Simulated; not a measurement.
# Cd3Ge: energies, forces and stress near the listed structure

How do energy, forces, pressure and gap of Cd3Ge change under moves of single atoms, distortions that keep the symmetry? Each case is one self-consistent run.

Program: an electronic-structure code. Level of theory: DFT PBEsol, scalar-relativistic, plane waves, PAW. These are calculated values, not measurements.

### Step 1. The starting structure

The structure is tetragonal, space group I4/mmm (No. 139). The conventional cell has a = 4.421 Å, b = 4.421 Å, c = 9.172 Å, α = 90.00°, β = 90.00°, γ = 90.00°. Around Cd (site symmetry -4m2) lie 8 Cd at 3.13 to 3.18 Å and 4 Ge at 3.18 Å. Around Cd (site symmetry 4/mmm) lie 4 Ge at 3.13 Å and 8 Cd at 3.18 Å. Around Ge (site symmetry 4/mmm) lie 12 Cd at 3.13 to 3.18 Å.

Coordinates:

```xyz
4
Lattice="-2.2103 2.2103 4.5859 2.2103 -2.2103 4.5859 2.2103 2.2103 -4.5859" Properties=species:S:1:pos:R:3 pbc="T T T"
Cd    0.0000    2.2103    2.2929
Cd    2.2103    0.0000    2.2929
Cd    0.0000    0.0000    4.5859
Ge    0.0000    0.0000    0.0000
```

The structure comes from the Materials Project (structure only).

### Step 2. A single atom displaced

What differs from the listed cell: atom 2 (Cd) moved by 0.15 Å.

File input.yaml:

```yaml
crystal:
  lattice:
    - [-2.210347, 2.210347, 4.585876]
    - [2.210347, -2.210347, 4.585876]
    - [2.210347, 2.210347, -4.585876]
  atoms:
    - { symbol: Cd, position: [0.75, 0.25, 0.5] }
    - { symbol: Cd, position: [0.2663545634, 0.7663545634, 0.5] }
    - { symbol: Cd, position: [0.5, 0.5, 0.0] }
    - { symbol: Ge, position: [0.0, 0.0, 0.0] }
basis:
  ecutwfc: 420
kpoints:
  mp_grid: { grid: [12, 12, 12] }
hamiltonian:
  xc: pbesol
scf:
  occupations: { method: gaussian, width: 0.1 }
output:
  forces: true
  stress: true
  eigenvalues: true
```

What it wrote, cut to the lines that bear on the results:

```text
Warning: RAYON_NUM_THREADS=1 ignored (pool sized by the plan → 1); use --threads N
[...]
Pseudopotentials: kind: paw
Pseudopotential: Cd, paw, valence charge 20, recommended cutoff 420 eV (normal), Cd.paw
Pseudopotential: Ge, paw, valence charge 14, recommended cutoff 420 eV (normal), Ge.paw
Functional definition: PBEsol
[...]
Crystal: 4 atoms, lattice volume = 89.620 Å³
Basis set: ecut = 420 eV, 1751 PW (Γ), exchange–correlation on 80×80×80 points (8 copies of the dense FFT grid, shifted against one another)
Bands: 45, of which v1, the nominal top of the filled ones, is band 37 counted from 1 (36 counted from 0)
Symmetry: 4 space group operations
Space group: Imm2 (ITA 44), of the structure as read, at distance tolerance 4.5e-5 Å
k-points: 280 of 1728 (time reversal used)
[...]
SCF iter   1: F=—  HF=-28805.131193 eV  |F-HF|=—  |Δ(HF+E_count)|=         —  Δρ=4.99e-3  dr2=2.01e-2  ethr=1.77e-3  ⟨swp⟩=6.5  Hψ=44122  notcnv=0  defer=72
[...]
SCF iter   7: F=-28805.124459 eV  HF=-28805.124459 eV  |F-HF|=1.11e-8  |Δ(HF+E_count)|=   2.27e-9  Δρ=5.05e-6  dr2=2.64e-8  ethr=1.35e-10  ⟨swp⟩=8.1  Hψ=50115  notcnv=0
[...]
SCF converged after 7 iterations
Free energy (F): -28805.124459 eV
[...]
E sigma→0 (E₀):  -28805.121665 eV
Entropy (-TS):   -0.005589 eV (-1.397 meV/atom)
Fermi energy:    12.405567 eV
[...]
--- Forces (eV/Å), atoms counted from 1 ---
  atom   1  Cd     0.00000000     0.00000000    -0.03329045
  atom   2  Cd     0.00000000     0.00000000    -0.23372395
  atom   3  Cd     0.00000000     0.00000000     0.16407050
  atom   4  Ge     0.00000000     0.00000000     0.10294330
[...]
--- Stress (GPa, compression-positive) ---
       -3.745700       0.000000       0.000000
        0.000000      -4.115155       0.000000
        0.000000       0.000000      -4.846771
  P = ⅓ Tr σ = -4.2359 GPa (-42.359 kbar)
--- Band table (eV; the first three rows and the last of 280) ---
[...]
```

Wall time 74 s (1 thread of an Arm CPU, shared host); peak memory 0.92 GiB.

Sizes of the forces (eV/Å): Cd1 0.03, Cd2 0.23, Cd3 0.16, Ge4 0.10.

### Step 3. A change within the space group

Against the listed cell: strain xx, yy, zz, yz, xz, xy = +2.1, +2.1, +5.1, +0.0, +0.0, +0.0 %.

File input.yaml:

```yaml
crystal:
  lattice:
    - [-2.2562559072, 2.2562559072, 4.8187009245]
    - [2.2562559072, -2.2562559072, 4.8187009245]
    - [2.2562559072, 2.2562559072, -4.8187009245]
  atoms:
    - { symbol: Cd, position: [0.75, 0.25, 0.5] }
    - { symbol: Cd, position: [0.25, 0.75, 0.5] }
    - { symbol: Cd, position: [0.5, 0.5, 0.0] }
    - { symbol: Ge, position: [0.0, 0.0, 0.0] }
basis:
  ecutwfc: 420
kpoints:
  mp_grid: { grid: [14, 14, 14] }
hamiltonian:
  xc: pbesol
scf:
  occupations: { method: gaussian, width: 0.1 }
output:
  forces: true
  stress: true
  eigenvalues: true
  populations: true
```

What it wrote, cut to the lines that bear on the results:

```text
Warning: RAYON_NUM_THREADS=1 ignored (pool sized by the plan → 1); use --threads N
[...]
[... 4 set-up lines as earlier in the session ...]
[...]
Crystal: 4 atoms, lattice volume = 98.122 Å³
Basis set: ecut = 420 eV, 1929 PW (Γ), exchange–correlation on 80×80×80 points (8 copies of the dense FFT grid, shifted against one another)
Bands: 45, of which v1, the nominal top of the filled ones, is band 37 counted from 1 (36 counted from 0)
Symmetry: 16 space group operations
Space group: I4/mmm (ITA 139), of the structure as read, at distance tolerance 4.6e-5 Å
k-points: 244 of 2744
[...]
SCF converged after 7 iterations
Free energy (F): -28804.808680 eV
[...]
E sigma→0 (E₀):  -28804.803726 eV
Entropy (-TS):   -0.009908 eV (-2.477 meV/atom)
Fermi energy:    10.928581 eV
[...]
--- Forces (eV/Å), atoms counted from 1 ---
  atom   1  Cd     0.00000000     0.00000000     0.00000000
  atom   2  Cd     0.00000000    -0.00000000     0.00000000
  atom   3  Cd     0.00000000     0.00000000    -0.00000000
  atom   4  Ge     0.00000000     0.00000000     0.00000000
[...]
--- Stress (GPa, compression-positive) ---
       -6.744869       0.000000      -0.000000
        0.000000      -6.744869      -0.000000
        0.000000       0.000000      -7.630344
  P = ⅓ Tr σ = -7.0400 GPa (-70.400 kbar)
--- Band table (eV; the first three rows and the last of 244) ---
[...]
--- Löwdin populations: 4 sites ---
  site symbol       q [e]
     0     Cd     19.3047
     1     Cd     19.3047
     2     Cd     19.2520
     3     Ge     15.2435
  spilling = 0.012097 (of n_electrons = 74.000000)
```

Wall time 57 s (1 thread of an Arm CPU, shared host); peak memory 0.86 GiB.

Per atom:

| atom | Löwdin electrons |
| --- | --- |
| Cd1 | 19.30 |
| Cd2 | 19.30 |
| Cd3 | 19.25 |
| Ge4 | 15.24 |

The Löwdin counts miss 0.90 of the 74 electrons, which the atomic orbitals do not span, so they are no charges.

### Step 4. A change within the space group

The change: strain xx, yy, zz, yz, xz, xy = +2.6, +2.6, -3.4, +0.0, +0.0, +0.0 %.

input.yaml: that of step 3 with these lines changed.

```diff
@@ -2,5 +2,5 @@
   lattice:
-    - [-2.2562559072, 2.2562559072, 4.8187009245]
-    - [2.2562559072, -2.2562559072, 4.8187009245]
-    - [2.2562559072, 2.2562559072, -4.8187009245]
+    - [-2.2672192283, 2.2672192283, 4.4287180295]
+    - [2.2672192283, -2.2672192283, 4.4287180295]
+    - [2.2672192283, 2.2672192283, -4.4287180295]
   atoms:
```

What it wrote:

```text
Warning: RAYON_NUM_THREADS=1 ignored (pool sized by the plan → 1); use --threads N
Engine: dft, aarch64-unknown-linux-gnu
[... 4 set-up lines as earlier in the session ...]
  exchange = pbesol_x
  correlation = pbesol_c
Crystal: 4 atoms, lattice volume = 91.059 Å³
Basis set: ecut = 420 eV, 1775 PW (Γ), exchange–correlation on 80×80×80 points (8 copies of the dense FFT grid, shifted against one another)
Bands: 45, of which v1, the nominal top of the filled ones, is band 37 counted from 1 (36 counted from 0)
[... 1 set-up line as earlier in the session ...]
Space group: I4/mmm (ITA 139), of the structure as read, at distance tolerance 4.5e-5 Å
k-points: 244 of 2744
Non-local potential: Cd, projectors of the file, l = 0: 3, l = 1: 2, l = 2: 2, l = 3: 1
Non-local potential: Ge, projectors of the file, l = 0: 2, l = 1: 2, l = 2: 3, l = 3: 1
PAW form: soft (Blöchl's): semilocal exchange-correlation on the pseudo side does not see the compensation charge
PAW frozen core: Cd, regenerated for the run's functional, and the local potential with it (the file was generated under x = pbe(κ = 0.804, μ = 0.2195149727645171), c = pbe(β = 0.06672455060314922))
PAW frozen core: Ge, regenerated for the run's functional, and the local potential with it (the file was generated under x = pbe(κ = 0.804, μ = 0.2195149727645171), c = pbe(β = 0.06672455060314922))
PAW one-centre angular grid: Cd, 590 points (default); XC on 64 Gauss nodes
PAW one-centre angular grid: Ge, 590 points (default); XC on 64 Gauss nodes
Initial density: superposition of atomic densities (neutral atoms: chi_scale 0, normalization atom), corrected by the library's trained network
Initial wavefunctions: pseudopotential atomic-orbital guess
Functional: x = pbesol(κ = 0.804, μ = 0.12345679012345678), c = pbesol(β = 0.046)
SCF iter   1: F=—  HF=-28805.114085 eV  |F-HF|=—  |Δ(HF+E_count)|=         —  Δρ=4.97e-3  dr2=2.11e-2  ethr=1.77e-3  ⟨swp⟩=6.3  Hψ=38275  notcnv=0  defer=72
preconditioner: auto → Kerker (q_TF=auto, 2.636 Å⁻¹)  [metal: Δε(μ)=0.004 eV  Ē_g=15.083 eV  σ=0.100 eV  W_gap=0.02  n_scr=30 (ndim 8)  ℏωp=27.5 eV  f_vac=0.000  D(μ)=1.52/eV (n_scr^D=10)]
SCF iter   2: F=—  HF=-28805.108188 eV  |F-HF|=—  |Δ(HF+E_count)|=   5.90e-3  Δρ=1.69e-3  dr2=3.58e-3  ethr=2.85e-5  ⟨swp⟩=2.0  Hψ=17026  notcnv=0  defer=87
SCF iter   3: F=—  HF=-28805.107091 eV  |F-HF|=—  |Δ(HF+E_count)|=   1.10e-3  Δρ=6.79e-4  dr2=6.83e-4  ethr=4.83e-6  ⟨swp⟩=2.2  Hψ=13379  notcnv=0  defer=87
SCF iter   4: F=—  HF=-28805.106932 eV  |F-HF|=—  |Δ(HF+E_count)|=   1.59e-4  Δρ=1.79e-4  dr2=2.49e-5  ethr=9.23e-7  ⟨swp⟩=2.0  Hψ=16488  notcnv=0  defer=87
SCF iter   5: F=—  HF=-28805.106899 eV  |F-HF|=—  |Δ(HF+E_count)|=   3.31e-5  Δρ=8.48e-5  dr2=5.55e-6  ethr=3.37e-8  ⟨swp⟩=2.0  Hψ=16320  notcnv=0  defer=87
SCF iter   6: F=—  HF=-28805.106899 eV  |F-HF|=—  |Δ(HF+E_count)|=   6.79e-7  Δρ=2.00e-5  dr2=3.81e-7  ethr=7.50e-9  ⟨swp⟩=2.2  Hψ=16425  notcnv=0  defer=87
SCF iter   7: F=-28805.106899 eV  HF=-28805.106899 eV  |F-HF|=1.85e-8  |Δ(HF+E_count)|=   1.38e-8  Δρ=5.46e-6  dr2=3.04e-8  ethr=1.35e-10  ⟨swp⟩=8.2  Hψ=43885  notcnv=0
SCF 1 converged in 7 iterations: F = -28805.106899 eV  dr2 = 3.04e-8
SCF converged after 7 iterations
Free energy (F): -28805.106899 eV
Harris-Foulkes:  -28805.106899 eV  (|F-HF|=1.85e-8)
Internal energy: -28805.099304 eV  (E = F + TS)
E sigma→0 (E₀):  -28805.103102 eV
Entropy (-TS):   -0.007595 eV (-1.899 meV/atom)
Fermi energy:    12.110664 eV
--- Per-component energies (eV) ---
  E_band       = -1407.832259
  E_kinetic    = 1621.526439
  E_local      = -11480.853275  (includes V_loc(G=0)·N_el)
  E_nonlocal   = 522.479597
  E_hartree    = 5288.027748
  E_xc         = -600.041039
  E_vxc        = -725.934844  (∫ρ·V_xc dr)
  E_paw        = -14014.038186  (= ΣΔE_a)
  E_vpaw       = -1921.096981  (= ΣTr[D̂ρ^β])
  E_aug_tail   = 0.000357  (compensation charges beyond the density's cutoff)
  E_ewald      = -10144.144761
  E_core_change = 1.943815  (= ΣΔE_core)
  E_smearing   = -0.007595  (= −TS)
  E_closure    = 0.000000  (closes the sum)
  Σ components = -28805.106899   (vs F -28805.106899, Δ=0.00e0)
--- Forces (eV/Å), atoms counted from 1 ---
  atom   1  Cd     0.00000000    -0.00000000     0.00000000
  atom   2  Cd    -0.00000000     0.00000000     0.00000000
  atom   3  Cd     0.00000000     0.00000000    -0.00000000
  atom   4  Ge     0.00000000     0.00000000    -0.00000000
  max |Σ_I F_I| component: 6.94e-18 eV/Å
--- Stress (GPa, compression-positive) ---
       -5.097445       0.000000       0.000000
        0.000000      -5.097445      -0.000000
       -0.000000       0.000000      -4.905201
  P = ⅓ Tr σ = -5.0334 GPa (-50.334 kbar)
--- Band table (eV; the first three rows and the last of 244) ---
  k-point 0: bands = ["-90.4793", "-90.4779", "-90.4740", "-51.5726", "-51.5687", "-51.5687", "-51.5589", "-51.5589", "-51.5561", "-51.5511", "-51.5487", "-51.5487", "-12.4530", "-12.4526", "-12.4507", "-12.4507", "-12.4486", "2.2211", "2.9375", "3.0350", "3.0848", "3.2860", "3.2860", "3.2872", "3.2872", "3.4460", "3.6563", "3.7551", "3.7814", "3.8930", "3.9284", "3.9284", "4.1190", "8.9528", "10.5411", "12.1098", "12.1098", "13.4319", "13.8102", "13.8102", "14.0069", "14.7625", "14.9847", "17.6717", "17.6717"]
  k-point 1: bands = ["-90.4793", "-90.4779", "-90.4740", "-51.5729", "-51.5682", "-51.5680", "-51.5593", "-51.5591", "-51.5561", "-51.5513", "-51.5489", "-51.5484", "-12.4529", "-12.4527", "-12.4507", "-12.4507", "-12.4486", "2.2784", "2.9544", "3.0580", "3.0990", "3.2720", "3.2877", "3.2940", "3.2959", "3.4627", "3.6611", "3.7540", "3.7718", "3.8789", "3.9004", "3.9145", "4.0968", "8.8073", "10.6306", "11.8143", "12.2489", "12.8780", "13.1378", "13.6292", "15.1400", "15.3157", "15.5593", "16.8393", "17.8440"]
  k-point 2: bands = ["-90.4792", "-90.4780", "-90.4741", "-51.5737", "-51.5671", "-51.5662", "-51.5605", "-51.5597", "-51.5562", "-51.5517", "-51.5495", "-51.5478", "-12.4527", "-12.4527", "-12.4508", "-12.4507", "-12.4484", "2.4278", "2.9928", "3.1206", "3.1326", "3.2631", "3.2876", "3.3126", "3.3266", "3.5147", "3.6778", "3.7387", "3.7521", "3.8265", "3.8400", "3.8617", "4.0565", "8.4919", "10.8359", "11.1872", "12.0580", "12.3396", "12.5292", "14.0282", "15.5720", "16.0365", "16.5512", "16.7811", "18.3706"]
  k-point 243: bands = ["-90.4791", "-90.4779", "-90.4742", "-51.5706", "-51.5706", "-51.5658", "-51.5581", "-51.5563", "-51.5563", "-51.5560", "-51.5493", "-51.5493", "-12.4532", "-12.4526", "-12.4507", "-12.4507", "-12.4486", "2.5167", "2.9595", "2.9595", "3.0220", "3.1687", "3.2682", "3.5075", "3.5671", "3.6742", "3.6742", "3.8564", "3.9575", "4.0117", "4.0147", "4.0147", "4.1186", "5.7487", "10.3341", "10.3341", "10.3440", "12.8469", "15.5724", "16.9194", "16.9194", "18.9808", "19.5970", "20.2193", "20.2193"]
--- Löwdin populations: 4 sites ---
  site symbol       q [e]
     0     Cd     19.2336
     1     Cd     19.2336
     2     Cd     19.2632
     3     Ge     15.3384
  spilling = 0.012583 (of n_electrons = 74.000000)
```

It took 55 s on 1 thread of an Arm CPU, shared host.

The SCF converged, but the job hit its time limit in the analysis after it, so its record is incomplete and it isn't used below.

### Step 5. Summary of results

| step | case | energy (meV/atom) | pressure (GPa) | largest force (eV/Å) | gap on the mesh (eV) |
| --- | --- | --- | --- | --- | --- |
| 2 | a single atom displaced | +0.0 | -4.2 | 0.23 | 0.00 |
| 3 | a change within the space group | +79.5* | -7.0 | 0.00 | 0.00 |
| 4 | a change within the space group | timeout |  |  |  |

Energies are counted from step 2, with the smearing taken to zero; a star marks another k mesh, which can shift energies by itself, so starred rows don't rank against the others. A gap of 0.00 means none on the mesh at this level.

In words: Among the distorted cells of the listed formula and level the largest force, 0.23 eV/Å, acts on Cd2 in step 2. The distorted cells of the listed formula and level show no gap on the mesh.
